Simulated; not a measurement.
# ClH₇N₂Si₂: reading failed and doubtful runs

Aim: try 3 inputs for ClH₇N₂Si₂ as typed, read how each ends, and find what has to change.

The runs use an electronic-structure code, Gaussian basis; the settings change from run to run.

### Step 1. The geometry

The structure was relaxed beforehand with PBE0-D4 in a triple-zeta def2 set.

SMILES `N[SiH2][SiH](N)Cl`, 12 atoms, charge 0, spin multiplicity 1.

Atoms are counted from 1 here; the program's logs count them from 0.

Bond lengths: N1–Si2 1.727 Å, N1–H6 1.009 Å, N1–H7 1.008 Å, Si2–Si3 2.336 Å, Si2–H8 1.488 Å, Si2–H9 1.495 Å, Si3–N4 1.704 Å, Si3–Cl5 2.098 Å, Si3–H10 1.482 Å, N4–H11 1.008 Å, N4–H12 1.008 Å. Angles: Si2–N1–H6 117.8°, Si2–N1–H7 119.6°, H6–N1–H7 110.5°, N1–Si2–Si3 104.0°, N1–Si2–H8 107.6°, N1–Si2–H9 116.4°, Si3–Si2–H8 112.2°, Si3–Si2–H9 109.4°, H8–Si2–H9 107.2°, Si2–Si3–N4 109.2°, Si2–Si3–Cl5 103.6°, Si2–Si3–H10 117.8°, N4–Si3–Cl5 114.0°, N4–Si3–H10 108.0°, Cl5–Si3–H10 104.5°, Si3–N4–H11 119.3°, Si3–N4–H12 121.2°, H11–N4–H12 111.5°.

### Step 2. Attempt 1

in.yaml

```yaml
crystal:
  periodic: [false, false, false]
  atoms:
    - {symbol: N, position_ang: [-0.599155, 1.129218, 1.492133]}
    - {symbol: Si, position_ang: [-0.942938, 0.959388, -0.191760]}
    - {symbol: Si, position_ang: [0.705499, -0.506516, -0.961046]}
    - {symbol: N, position_ang: [0.488230, -2.029672, -0.227651]}
    - {symbol: Cl, position_ang: [2.497937, 0.446039, -0.431695]}
    - {symbol: H, position_ang: [0.337768, 1.394864, 1.756502]}
    - {symbol: H, position_ang: [-1.275481, 1.568122, 2.097340]}
    - {symbol: H, position_ang: [-2.309907, 0.385110, -0.315807]}
    - {symbol: H, position_ang: [-0.913993, 2.213036, -1.006440]}
    - {symbol: H, position_ang: [0.814924, -0.715554, -2.424559]}
    - {symbol: H, position_ang: [0.226914, -2.075726, 0.744797]}
    - {symbol: H, position_ang: [1.047103, -2.823409, -0.497813]}
basis:
  gaussian: {orbitals: 6-31G}
magnetization: {spin_polarized: true, initial_magnetization: 1}
hamiltonian: {xc: {name: r2SCAN50}}
output: {forces: true}
```

Started as:

```console
$ dft run in.yaml --threads 4 --pin off --events-out ev --progress --plain --max-ram 10444MiB
```

The log of the run:

```text
Error: a molecule whose nuclei and cores have a total charge of 66 cannot have a net charge of 0 together with 1 unpaired electrons
```

Run time: 0.05 s. Hardware: 4 threads of Arm Neoverse V2, shared host.

**Diagnosis.** Refused before any calculation. The number of unpaired electrons doesn't fit the electron count. Cure: make charge and initial_magnetization agree: an even electron count takes an even number of unpaired electrons.

### Step 3. Attempt 2

in.yaml

```yaml
crystal:
  periodic: [false, false, false]
  atoms:
    - {symbol: N, position_ang: [-0.599155, 1.129218, 1.492133]}
    - {symbol: Si, position_ang: [-0.942938, 0.959388, -0.191760]}
    - {symbol: Si, position_ang: [0.705499, -0.506516, -0.961046]}
    - {symbol: N, position_ang: [0.488230, -2.029672, -0.227651]}
    - {symbol: Cl, position_ang: [2.497937, 0.446039, -0.431695]}
    - {symbol: H, position_ang: [0.337768, 1.394864, 1.756502]}
    - {symbol: H, position_ang: [-1.275481, 1.568122, 2.097340]}
    - {symbol: H, position_ang: [-2.309907, 0.385110, -0.315807]}
    - {symbol: H, position_ang: [-0.913993, 2.213036, -1.006440]}
    - {symbol: H, position_ang: [0.814924, -0.715554, -2.424559]}
    - {symbol: H, position_ang: [0.226914, -2.075726, 0.744797]}
    - {symbol: H, position_ang: [1.047103, -2.823409, -0.497813]}
basis:
  gaussian: {orbitals: ANO-RCC-VTZP, final_grid: {core_spheres: 5, valence_spheres: 4, degree: 11}}
magnetization: {spin_polarized: true, initial_magnetization: 2}
hamiltonian: {xc: {name: HF}}
correlation: {method: mp2, frozen_orbitals: {N: 0}}
accuracy: high
scf: {lower_state_search: off}
```

Launched as before.

The log of the run:

```text
Functional definition: HF
  name "HF"
  cite "Fock, Z. Phys. 61, 126 (1930) doi:10.1007/BF01340294"
  parent pbe
  exchange = exact_x
  correlation = 0
these checks for a lower state are left out or cut short: stability, starts, cluster_reference, orbital_swaps, neighbouring_geometries, increment
Error: "frozen_orbitals" has no count for Si
```

Wall time 0.05 s (4 threads of Arm Neoverse V2, shared host).

What is wrong: The program refused the input. Frozen orbitals are typed for one element alone, and the program wants a count for each. It also asks for charge 0 and multiplicity 3, another species or state than the molecule above. To mend it, leave frozen_orbitals out, or give every element a count that its core really has, and set charge and spin to those of the species named.

### Step 4. Attempt 3

in.yaml

```yaml
crystal:
  periodic: [false, false, false]
  atoms:
    - {symbol: N, position_ang: [-0.584500, 1.159613, 1.487525]}
    - {symbol: Si, position_ang: [-0.926768, 0.891451, -0.171785]}
    - {symbol: Si, position_ang: [0.736570, -0.499349, -0.983972]}
    - {symbol: N, position_ang: [0.447080, -2.000774, -0.180772]}
    - {symbol: Cl, position_ang: [2.504928, 0.431711, -0.430937]}
    - {symbol: H, position_ang: [0.344799, 1.400595, 1.712965]}
    - {symbol: H, position_ang: [-1.246622, 1.563817, 2.092160]}
    - {symbol: H, position_ang: [-2.263915, 0.415844, -0.321645]}
    - {symbol: H, position_ang: [-0.924469, 2.192111, -0.985241]}
    - {symbol: H, position_ang: [0.821362, -0.688983, -2.409632]}
    - {symbol: H, position_ang: [0.220745, -2.079264, 0.715049]}
    - {symbol: H, position_ang: [1.061510, -2.847102, -0.546422]}
basis:
  gaussian: {orbitals: cc-pVTZ-PP}
hamiltonian: {xc: {name: LC-wPBE}}
output: {forces: true}
```

The command is unchanged.

The log of the run:

```text
Functional definition: LC-wPBE
  name "LC-wPBE"
  cite "Vydrov & Scuseria, J. Chem. Phys. 125, 234109 (2006) doi:10.1063/1.2409292"
  cite "Heyd & Scuseria, J. Chem. Phys. 120, 7274 (2004) doi:10.1063/1.1668634"
  cite "Ernzerhof & Perdew, J. Chem. Phys. 109, 3313 (1998) doi:10.1063/1.476928"
  cite "Perdew, Burke & Ernzerhof, Phys. Rev. Lett. 77, 3865 (1996) doi:10.1103/PhysRevLett.77.3865"
  parent pbe
  parameter omega = 0.4/bohr
  exchange = pbe_x_sr(omega) + exact_x_lr(omega)
  correlation = pbe_c
Error: <dir> the basis set cc-pVTZ-PP has no functions for N
```

Wall time 0.1 s (4 threads of Arm Neoverse V2, shared host).

**Diagnosis.** The program refused the input. The basis set is misnamed or doesn't suit the job. Its coordinates are also moved off the relaxed structure. To mend it, name an orbital basis set that the library holds for every element here.

### Step 5. How the tries ended

```
attempt               level    ended                                                                                    cause    time
      1      r2SCAN50/6-31G  refused                          the number of unpaired electrons doesn't fit the electron count  0.05 s
      2    MP2/ANO-RCC-VTZP  refused  frozen orbitals are typed for one element alone, and the program wants a count for each  0.05 s
      3  LC-wPBE/cc-pVTZ-PP  refused                                        the basis set is misnamed or doesn't suit the job   0.1 s
```

3 refused. A refusal costs next to no computing time.
